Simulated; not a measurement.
# GeCP (doublet): PBE, r2SCAN, PBE0, B3LYP, CAM-B3LYP, wB97M-V, B2PLYP, RPA-PBE over vertical spin and charge gaps, cc-pVTZ

Aim: run GeCP (doublet) with these functionals over vertical spin and charge gaps, and hold them against the top wave-function level at the same points.

Computed with an electronic-structure code, Gaussian basis. Level: cc-pVTZ, all electrons in the functionals, frozen cores in the correlation of double hybrids and RPA.

The runs, in order: PBE, r2SCAN, PBE0, B3LYP, CAM-B3LYP, wB97M-V, B2PLYP, RPA-PBE, at charge 0, doublet; charge 0, quartet; charge 1, singlet; charge 1, triplet (not every functional at every point).

3 further runs of the same task are left out: 3 set aside as unsound or not needed.

## (1) The system

The geometry is a PBE0/def2-TZVP stationary point (not a proven minimum). No spin-orbit coupling is included. The filled d shell of Ge may be among the frozen orbitals whatever the setting's name suggests; the logs give the count.

3 atoms, charge 0, spin multiplicity 2.

Atoms are counted from 1 here; the program's logs count them from 0.

Bond lengths: Ge1–C2 1.858 Å, C2–P3 1.573 Å. Angles: Ge1–C2–P3 180.0°.

No dispersion term is added; wB97M-V holds VV10 nonlocal correlation. B3LYP takes the VWN-RPA correlation.

The geometry shown and the zero of energy belong to the point charge 0, doublet. The yardstick, UCCSD(T), and other wave-function levels (R restricted, U unrestricted, valence and pair active spaces) come from earlier runs.

## (2) PBE, charge 0, doublet

in.yaml reads:

```yaml
crystal:
  periodic: [false, false, false]
  atoms:
    - {symbol: Ge, position_ang: [0.000000, 0.000000, 1.762900]}
    - {symbol: C, position_ang: [0.000000, 0.000000, -0.094700]}
    - {symbol: P, position_ang: [0.000000, 0.000000, -1.668200]}
basis:
  gaussian: {orbitals: cc-pVTZ}
magnetization: {spin_polarized: true, initial_magnetization: 1}
hamiltonian: {xc: {name: PBE}}
output: {orbitals: {seedname: orbitals}}
```

Command:

```bash
$ dft run in.yaml --threads 2 --pin off --events-out ev --progress --plain --max-ram 16896MiB --backend cuda --devices 0, --max-vram 18GiB
```

The log of the run (excerpt; [...] marks lines left out):

```text
Functional definition: PBE
  name "PBE"
  cite "Perdew, Burke & Ernzerhof, Phys. Rev. Lett. 77, 3865 (1996) doi:10.1103/PhysRevLett.77.3865"
  parent pbe
[...]
786 factors; their error is unknown
[...]
mean field -66828.99664081 eV, -2455.9203282290 hartree, gradient 5.9e-5 eV, S^2 0.758691; 1 other end points of the search recorded, 0 dependent functions left out
reference -66828.99667033 eV, -2455.9203293137 hartree; 27, 26 occupied and 80, 81 virtual orbitals, 786 factors
Total energy: -66828.99667033 eV, -2455.9203293137 hartree
```

Run time: 3.2 s. Hardware: 1 × H100 (card shared with other runs) with 2 threads of AMD EPYC 7R13, shared host; peak host memory 0.75 GiB.

From the report: ⟨S²⟩ of the determinant 0.759 (pure doublet: 0.75).

## (3) PBE, charge 0, quartet

in.yaml, as its differences from that of step 2:

```diff
@@ -8,3 +8,3 @@
   gaussian: {orbitals: cc-pVTZ}
-magnetization: {spin_polarized: true, initial_magnetization: 1}
+magnetization: {spin_polarized: true, initial_magnetization: 3}
 hamiltonian: {xc: {name: PBE}}
```

Launched as before.

The log of the run (excerpt; [...] marks lines left out):

```text
Functional definition: PBE
  name "PBE"
  cite "Perdew, Burke & Ernzerhof, Phys. Rev. Lett. 77, 3865 (1996) doi:10.1103/PhysRevLett.77.3865"
  parent pbe
[...]
786 factors; their error is unknown
[...]
mean field -66826.73287007 eV, -2455.8371361888 hartree, gradient 5.4e-6 eV, S^2 3.770882; 4 other end points of the search recorded, 0 dependent functions left out
reference -66826.73290218 eV, -2455.8371373686 hartree; 28, 25 occupied and 79, 82 virtual orbitals, 786 factors
Total energy: -66826.73290218 eV, -2455.8371373686 hartree
```

Run time: 2.7 s. Hardware: 1 × H100 (card shared with other runs) with 2 threads of AMD EPYC 7R13, shared host; peak host memory 0.77 GiB.

From the report: ⟨S²⟩ of the determinant 3.771 (pure quartet: 3.75).

From charge 0, doublet: +218.4 kJ/mol.

## (4) PBE, charge 1, singlet

in.yaml, as its differences from that of step 3:

```diff
@@ -8,3 +8,4 @@
   gaussian: {orbitals: cc-pVTZ}
-magnetization: {spin_polarized: true, initial_magnetization: 3}
+total_charge: 1
+magnetization: {spin_polarized: true, initial_magnetization: 0}
 hamiltonian: {xc: {name: PBE}}
```

Command:

```bash
$ dft run in.yaml --threads 1 --pin off --events-out ev --progress --plain --max-ram 2816MiB --backend cpu
```

The log of the run (excerpt; [...] marks lines left out):

```text
Functional definition: PBE
  name "PBE"
  cite "Perdew, Burke & Ernzerhof, Phys. Rev. Lett. 77, 3865 (1996) doi:10.1103/PhysRevLett.77.3865"
  parent pbe
[...]
786 factors; their error is unknown
[...]
mean field -66821.77909373 eV, -2455.6550882659 hartree, gradient 6.7e-5 eV, S^2 0.000000; 0 other end points of the search recorded, 0 dependent functions left out
reference -66821.77912638 eV, -2455.6550894660 hartree; 26, 26 occupied and 81, 81 virtual orbitals, 786 factors
Total energy: -66821.77912638 eV, -2455.6550894660 hartree
```

Wall time 2.6 s (1 thread of AMD EPYC 7R13, shared host).

From the report: ⟨S²⟩ of the determinant 0.000 (pure singlet: 0.00).

From charge 0, doublet: +696.4 kJ/mol.

## (5) PBE, charge 1, triplet

in.yaml, as its differences from that of step 4:

```diff
@@ -9,3 +9,3 @@
 total_charge: 1
-magnetization: {spin_polarized: true, initial_magnetization: 0}
+magnetization: {spin_polarized: true, initial_magnetization: 2}
 hamiltonian: {xc: {name: PBE}}
```

Command:

```bash
$ dft run in.yaml --threads 2 --pin off --events-out ev --progress --plain --max-ram 16896MiB --backend cuda --devices 0, --max-vram 18GiB
```

The log of the run (excerpt; [...] marks lines left out):

```text
Functional definition: PBE
  name "PBE"
  cite "Perdew, Burke & Ernzerhof, Phys. Rev. Lett. 77, 3865 (1996) doi:10.1103/PhysRevLett.77.3865"
  parent pbe
[...]
786 factors; their error is unknown
[...]
mean field -66819.13002399 eV, -2455.5577367486 hartree, gradient 2.1e-6 eV, S^2 2.005215; 14 other end points of the search recorded, 0 dependent functions left out
reference -66819.13005795 eV, -2455.5577379968 hartree; 27, 25 occupied and 80, 82 virtual orbitals, 786 factors
Total energy: -66819.13005795 eV, -2455.5577379968 hartree
```

Run time: 2.8 s. Hardware: 1 × H100 (card shared with other runs) with 2 threads of AMD EPYC 7R13, shared host; peak host memory 0.76 GiB.

From the report: ⟨S²⟩ of the determinant 2.005 (pure triplet: 2.00).

From charge 0, doublet: +952.0 kJ/mol.

## (6) r2SCAN, charge 0, doublet

in.yaml, as its differences from that of step 5:

```diff
@@ -8,5 +8,3 @@
   gaussian: {orbitals: cc-pVTZ}
-total_charge: 1
-magnetization: {spin_polarized: true, initial_magnetization: 2}
-hamiltonian: {xc: {name: PBE}}
-output: {orbitals: {seedname: orbitals}}
+magnetization: {spin_polarized: true, initial_magnetization: 1}
+hamiltonian: {xc: {name: r2SCAN}}
```

The command is unchanged.

The log of the run (excerpt; [...] marks lines left out):

```text
Functional definition: r2SCAN
  name "r2SCAN"
  cite "Furness, Kaplan, Ning, Perdew & Sun, J. Phys. Chem. Lett. 11, 8208 (2020) doi:10.1021/acs.jpclett.0c02405"
  cite "Furness, Kaplan, Ning, Perdew & Sun, J. Phys. Chem. Lett. 11, 9248 (2020) doi:10.1021/acs.jpclett.0c03077"
  parent r2scan
[...]
786 factors; their error is unknown
[...]
mean field -66841.38902736 eV, -2456.3757400348 hartree, gradient 2.1e-5 eV, S^2 0.773806; 1 other end points of the search recorded, 0 dependent functions left out
reference -66841.38903861 eV, -2456.3757404483 hartree; 27, 26 occupied and 80, 81 virtual orbitals, 786 factors
Total energy: -66841.38903861 eV, -2456.3757404483 hartree
```

Run time: 3.6 s. Hardware: 1 × H100 (card shared with other runs) with 2 threads of AMD EPYC 7R13, shared host; peak host memory 0.78 GiB.

From the report: ⟨S²⟩ of the determinant 0.774 (pure doublet: 0.75).

## (7) r2SCAN, charge 0, quartet

in.yaml, as its differences from that of step 6:

```diff
@@ -8,3 +8,4 @@
   gaussian: {orbitals: cc-pVTZ}
-magnetization: {spin_polarized: true, initial_magnetization: 1}
+magnetization: {spin_polarized: true, initial_magnetization: 3}
 hamiltonian: {xc: {name: r2SCAN}}
+output: {forces: true}
```

The command is unchanged.

The log of the run:

```text
Functional definition: r2SCAN
  name "r2SCAN"
  cite "Furness, Kaplan, Ning, Perdew & Sun, J. Phys. Chem. Lett. 11, 8208 (2020) doi:10.1021/acs.jpclett.0c02405"
  cite "Furness, Kaplan, Ning, Perdew & Sun, J. Phys. Chem. Lett. 11, 9248 (2020) doi:10.1021/acs.jpclett.0c03077"
  parent r2scan
  parameter k0 = 0.174
  parameter k1 = 0.065
  parameter a1 = 4.9479
  exchange = r2scan_x(k0 = k0, k1 = k1, a1 = a1)
  correlation = r2scan_c
786 factors; their error is unknown
mean field evaluation 1: about -66824.7257 eV, gradient 5.1e1 eV
mean field evaluation 2: about -66727.5531 eV, gradient 1.1e2 eV
mean field evaluation 4: about -66814.4361 eV, gradient 5.1e1 eV
mean field evaluation 8: about -66839.2257 eV, gradient 6.8e-1 eV
mean field evaluation 16: about -66839.2201 eV, gradient 4.1e-3 eV
mean field evaluation 32: about -66838.9913 eV, gradient 9.7e-2 eV
mean field -66839.22014881 eV, -2456.2960352181 hartree, gradient 3.0e-5 eV, S^2 3.802545; 4 other end points of the search recorded, 0 dependent functions left out
the calculation of the forces begins
reference -66839.22016066 eV, -2456.2960356537 hartree; 28, 25 occupied and 79, 82 virtual orbitals, 786 factors
Total energy: -66839.22016066 eV, -2456.2960356537 hartree
Atom 0 at     0.000000     0.000000     1.762900 Å, force     0.000000    -0.000000    -1.015135 eV/Å
Atom 1 at     0.000000     0.000000    -0.094700 Å, force    -0.000000     0.000000     1.894705 eV/Å
Atom 2 at     0.000000     0.000000    -1.668200 Å, force     0.000000    -0.000000    -0.879570 eV/Å
Dipole moment:    -0.000000    -0.000000     0.243090 e Å
```

Run time: 4 s. Hardware: 1 × H100 (card shared with other runs) with 2 threads of AMD EPYC 7R13, shared host; peak host memory 0.81 GiB.

From the report: ⟨S²⟩ of the determinant 3.803 (pure quartet: 3.75).

From charge 0, doublet: +209.3 kJ/mol.

## (8) r2SCAN, charge 1, singlet

in.yaml, as its differences from that of step 7:

```diff
@@ -8,3 +8,4 @@
   gaussian: {orbitals: cc-pVTZ}
-magnetization: {spin_polarized: true, initial_magnetization: 3}
+total_charge: 1
+magnetization: {spin_polarized: true, initial_magnetization: 0}
 hamiltonian: {xc: {name: r2SCAN}}
```

Command:

```bash
$ dft run in.yaml --threads 1 --pin off --events-out ev --progress --plain --max-ram 2816MiB --backend cpu
```

The log of the run (excerpt; [...] marks lines left out):

```text
Functional definition: r2SCAN
  name "r2SCAN"
  cite "Furness, Kaplan, Ning, Perdew & Sun, J. Phys. Chem. Lett. 11, 8208 (2020) doi:10.1021/acs.jpclett.0c02405"
  cite "Furness, Kaplan, Ning, Perdew & Sun, J. Phys. Chem. Lett. 11, 9248 (2020) doi:10.1021/acs.jpclett.0c03077"
  parent r2scan
[...]
786 factors; their error is unknown
[...]
reference -66833.97266181 eV, -2456.1031936276 hartree; 26, 26 occupied and 81, 81 virtual orbitals, 786 factors
Total energy: -66833.97266181 eV, -2456.1031936276 hartree
Atom 0 at     0.000000     0.000000     1.762900 Å, force    -0.000000     0.000000     0.031616 eV/Å
Atom 1 at     0.000000     0.000000    -0.094700 Å, force    -0.000000    -0.000000    -0.237466 eV/Å
Atom 2 at     0.000000     0.000000    -1.668200 Å, force    -0.000000     0.000000     0.205849 eV/Å
Dipole moment:    -0.000000    -0.000000    -0.109955 e Å
```

Run time: 8 s. Hardware: 1 thread of AMD EPYC 7R13, shared host.

From the report: ⟨S²⟩ of the determinant 0.000 (pure singlet: 0.00).

From charge 0, doublet: +715.6 kJ/mol.

## (9) r2SCAN, charge 1, triplet

in.yaml, as its differences from that of step 8:

```diff
@@ -9,4 +9,3 @@
 total_charge: 1
-magnetization: {spin_polarized: true, initial_magnetization: 0}
+magnetization: {spin_polarized: true, initial_magnetization: 2}
 hamiltonian: {xc: {name: r2SCAN}}
-output: {forces: true}
```

Command:

```bash
$ dft run in.yaml --threads 2 --pin off --events-out ev --progress --plain --max-ram 16896MiB --backend cuda --devices 0, --max-vram 18GiB
```

The log of the run (excerpt; [...] marks lines left out):

```text
Functional definition: r2SCAN
  name "r2SCAN"
  cite "Furness, Kaplan, Ning, Perdew & Sun, J. Phys. Chem. Lett. 11, 8208 (2020) doi:10.1021/acs.jpclett.0c02405"
  cite "Furness, Kaplan, Ning, Perdew & Sun, J. Phys. Chem. Lett. 11, 9248 (2020) doi:10.1021/acs.jpclett.0c03077"
  parent r2scan
[...]
786 factors; their error is unknown
[...]
mean field -66831.52794429 eV, -2456.0133519159 hartree, gradient 8.9e-6 eV, S^2 2.014087; 10 other end points of the search recorded, 0 dependent functions left out
reference -66831.52795680 eV, -2456.0133523757 hartree; 27, 25 occupied and 80, 82 virtual orbitals, 786 factors
Total energy: -66831.52795680 eV, -2456.0133523757 hartree
```

It took 4 s on 1 × H100 (card shared with other runs) with 2 threads of AMD EPYC 7R13, shared host; peak host memory 0.79 GiB.

From the report: ⟨S²⟩ of the determinant 2.014 (pure triplet: 2.00).

From charge 0, doublet: +951.4 kJ/mol.

## (10) PBE0, charge 0, doublet

in.yaml, as its differences from that of step 9:

```diff
@@ -8,4 +8,4 @@
   gaussian: {orbitals: cc-pVTZ}
-total_charge: 1
-magnetization: {spin_polarized: true, initial_magnetization: 2}
-hamiltonian: {xc: {name: r2SCAN}}
+magnetization: {spin_polarized: true, initial_magnetization: 1}
+hamiltonian: {xc: {name: PBE0}}
+output: {orbitals: {seedname: orbitals}}
```

The command is unchanged.

The log of the run (excerpt; [...] marks lines left out):

```text
Functional definition: PBE0
  name "PBE0"
  cite "Adamo & Barone, J. Chem. Phys. 110, 6158 (1999) doi:10.1063/1.478522"
  cite "Perdew, Burke & Ernzerhof, Phys. Rev. Lett. 77, 3865 (1996) doi:10.1103/PhysRevLett.77.3865"
  parent pbe
[...]
871 factors; their error is unknown
[...]
mean field -66830.98193178 eV, -2455.9932863264 hartree, gradient 5.9e-5 eV, S^2 0.776455; 3 other end points of the search recorded, 0 dependent functions left out
reference -66830.98195397 eV, -2455.9932871419 hartree; 27, 26 occupied and 80, 81 virtual orbitals, 871 factors
Total energy: -66830.98195397 eV, -2455.9932871419 hartree
```

It took 7.5 s on 1 × H100 (card shared with other runs) with 2 threads of AMD EPYC 7R13, shared host; peak host memory 0.77 GiB.

From the report: ⟨S²⟩ of the determinant 0.776 (pure doublet: 0.75).

## (11) PBE0, charge 0, quartet

in.yaml, as its differences from that of step 10:

```diff
@@ -8,4 +8,4 @@
   gaussian: {orbitals: cc-pVTZ}
-magnetization: {spin_polarized: true, initial_magnetization: 1}
+magnetization: {spin_polarized: true, initial_magnetization: 3}
 hamiltonian: {xc: {name: PBE0}}
-output: {orbitals: {seedname: orbitals}}
+output: {forces: true, orbitals: {seedname: orbitals}}
```

Launched as before.

The log of the run (excerpt; [...] marks lines left out):

```text
Functional definition: PBE0
  name "PBE0"
  cite "Adamo & Barone, J. Chem. Phys. 110, 6158 (1999) doi:10.1063/1.478522"
  cite "Perdew, Burke & Ernzerhof, Phys. Rev. Lett. 77, 3865 (1996) doi:10.1103/PhysRevLett.77.3865"
  parent pbe
[...]
871 factors; their error is unknown
[...]
mean field -66828.65744293 eV, -2455.9078629368 hartree, gradient 1.2e-5 eV, S^2 3.811062; 1 other end points of the search recorded, 0 dependent functions left out
[...]
reference -66828.65746713 eV, -2455.9078638260 hartree; 28, 25 occupied and 79, 82 virtual orbitals, 871 factors
Total energy: -66828.65746713 eV, -2455.9078638260 hartree
Atom 0 at     0.000000     0.000000     1.762900 Å, force    -0.000000     0.000000    -0.951699 eV/Å
Atom 1 at     0.000000     0.000000    -0.094700 Å, force     0.000000    -0.000000     1.504757 eV/Å
Atom 2 at     0.000000     0.000000    -1.668200 Å, force    -0.000000     0.000000    -0.553058 eV/Å
Dipole moment:    -0.000000    -0.000000     0.241451 e Å
```

It took 2.2 s on 1 × H100 (card shared with other runs) with 2 threads of AMD EPYC 7R13, shared host; peak host memory 0.78 GiB.

From the report: ⟨S²⟩ of the determinant 3.811 (pure quartet: 3.75).

From charge 0, doublet: +224.3 kJ/mol.

## (12) PBE0, charge 1, singlet

in.yaml, as its differences from that of step 11:

```diff
@@ -8,3 +8,4 @@
   gaussian: {orbitals: cc-pVTZ}
-magnetization: {spin_polarized: true, initial_magnetization: 3}
+total_charge: 1
+magnetization: {spin_polarized: true, initial_magnetization: 0}
 hamiltonian: {xc: {name: PBE0}}
```

Command:

```bash
$ dft run in.yaml --threads 1 --pin off --events-out ev --progress --plain --max-ram 2816MiB --backend cpu
```

The log of the run (excerpt; [...] marks lines left out):

```text
Functional definition: PBE0
  name "PBE0"
  cite "Adamo & Barone, J. Chem. Phys. 110, 6158 (1999) doi:10.1063/1.478522"
  cite "Perdew, Burke & Ernzerhof, Phys. Rev. Lett. 77, 3865 (1996) doi:10.1103/PhysRevLett.77.3865"
  parent pbe
[...]
871 factors; their error is unknown
[...]
mean field -66823.68498666 eV, -2455.7251285393 hartree, gradient 7.9e-6 eV, S^2 0.000000; 1 other end points of the search recorded, 0 dependent functions left out
[...]
reference -66823.68501125 eV, -2455.7251294427 hartree; 26, 26 occupied and 81, 81 virtual orbitals, 871 factors
Total energy: -66823.68501125 eV, -2455.7251294427 hartree
Atom 0 at     0.000000     0.000000     1.762900 Å, force    -0.000000     0.000000     0.031306 eV/Å
Atom 1 at     0.000000     0.000000    -0.094700 Å, force     0.000000    -0.000000    -0.713747 eV/Å
Atom 2 at     0.000000     0.000000    -1.668200 Å, force    -0.000000     0.000000     0.682441 eV/Å
Dipole moment:    -0.000000    -0.000000    -0.079550 e Å
```

It took 6.5 s on 1 thread of AMD EPYC 7R13, shared host; peak memory 0.26 GiB.

From the report: ⟨S²⟩ of the determinant 0.000 (pure singlet: 0.00).

From charge 0, doublet: +704.0 kJ/mol.

## (13) PBE0, charge 1, triplet

in.yaml, as its differences from that of step 12:

```diff
@@ -9,4 +9,4 @@
 total_charge: 1
-magnetization: {spin_polarized: true, initial_magnetization: 0}
+magnetization: {spin_polarized: true, initial_magnetization: 2}
 hamiltonian: {xc: {name: PBE0}}
-output: {forces: true, orbitals: {seedname: orbitals}}
+output: {orbitals: {seedname: orbitals}}
```

Command:

```bash
$ dft run in.yaml --threads 2 --pin off --events-out ev --progress --plain --max-ram 16896MiB --backend cuda --devices 0, --max-vram 18GiB
```

The log of the run (excerpt; [...] marks lines left out):

```text
Functional definition: PBE0
  name "PBE0"
  cite "Adamo & Barone, J. Chem. Phys. 110, 6158 (1999) doi:10.1063/1.478522"
  cite "Perdew, Burke & Ernzerhof, Phys. Rev. Lett. 77, 3865 (1996) doi:10.1103/PhysRevLett.77.3865"
  parent pbe
[...]
871 factors; their error is unknown
[...]
mean field -66821.18144225 eV, -2455.6331249793 hartree, gradient 1.7e-5 eV, S^2 2.009170; 3 other end points of the search recorded, 0 dependent functions left out
reference -66821.18146808 eV, -2455.6331259283 hartree; 27, 25 occupied and 80, 82 virtual orbitals, 871 factors
Total energy: -66821.18146808 eV, -2455.6331259283 hartree
```

Run time: 1.8 s. Hardware: 1 × H100 (card shared with other runs) with 2 threads of AMD EPYC 7R13, shared host; peak host memory 0.78 GiB.

From the report: ⟨S²⟩ of the determinant 2.009 (pure triplet: 2.00).

From charge 0, doublet: +945.6 kJ/mol.

The fields below are evaluated on a grid from the run's orbitals.

Frontier orbitals at PBE0/cc-pVTZ (alpha spin), with the share of their density that lies nearest to each atom:

| orbital | energy (eV) | lies on |
| --- | --- | --- |
| HOMO-1 | -14.39 | Ge1 56 %; C2 27 %; P3 17 % |
| HOMO | -11.51 | P3 43 %; Ge1 40 %; C2 17 % |
| LUMO | -9.30 | Ge1 50 %; P3 37 %; C2 13 % |

ELF in a plane through or near 3 of the atoms.

Ten even steps from '0' (0.00) to '9' (0.95):
```
0000000000000000000000000000
0000000110000000001221100000
0000023431000000123455420000
0001357763100001235678763000
0001478875200012245788875000
0004789986321234445789998200
0015899987443456543358999510
0017999732466578521225999720
0027999132376258525653799830
0028998487375448437372699840
0028998587375547437372699840
0027999153375148525753799830
0017999632466568522225999720
0015899986443456543358999510
0004789986311234445789998200
0001478875200011245788875000
0001357763100001235678763000
0000023431000000123455420000
0000000100000000001121100000
0000000000000000000000000000
```
The map spans 8.7 Å across and 5.2 Å up, centred on the molecule. Atoms in the plane (x, y in Å): Ge1 (1.8, 0.0), C2 (-0.1, 0.0), P3 (-1.7, 0.0).

On the surface of density 0.002 e/bohr³ the electrostatic potential runs from 4.88 V near P3 to 7.32 V near Ge1.

The spin density lies nearest to P3 40 %; C2 37 %; Ge1 23 %.

## (14) B3LYP, charge 0, doublet

in.yaml, as its differences from that of step 13:

```diff
@@ -8,5 +8,3 @@
   gaussian: {orbitals: cc-pVTZ}
-total_charge: 1
-magnetization: {spin_polarized: true, initial_magnetization: 2}
-hamiltonian: {xc: {name: PBE0}}
-output: {orbitals: {seedname: orbitals}}
+magnetization: {spin_polarized: true, initial_magnetization: 1}
+hamiltonian: {xc: {name: B3LYP}}
```

The command is unchanged.

The log of the run (excerpt; [...] marks lines left out):

```text
Functional definition: B3LYP
  name "B3LYP"
  cite "Stephens, Devlin, Chabalowski & Frisch, J. Phys. Chem. 98, 11623 (1994) doi:10.1021/j100096a001"
  cite "Becke, Phys. Rev. A 38, 3098 (1988) doi:10.1103/PhysRevA.38.3098"
  cite "Lee, Yang & Parr, Phys. Rev. B 37, 785 (1988) doi:10.1103/PhysRevB.37.785"
  cite "Vosko, Wilk & Nusair, Can. J. Phys. 58, 1200 (1980) doi:10.1139/p80-159"
[...]
846 factors; their error is unknown
[...]
mean field -66844.82683988 eV, -2456.5020773147 hartree, gradient 3.2e-5 eV, S^2 0.766867; 1 other end points of the search recorded, 0 dependent functions left out
reference -66844.82703542 eV, -2456.5020845006 hartree; 27, 26 occupied and 80, 81 virtual orbitals, 846 factors
Total energy: -66844.82703542 eV, -2456.5020845006 hartree
```

It took 4.1 s on 1 × H100 (card shared with other runs) with 2 threads of AMD EPYC 7R13, shared host; peak host memory 0.77 GiB.

From the report: ⟨S²⟩ of the determinant 0.767 (pure doublet: 0.75).

(Part 1 of 3 ends here.)
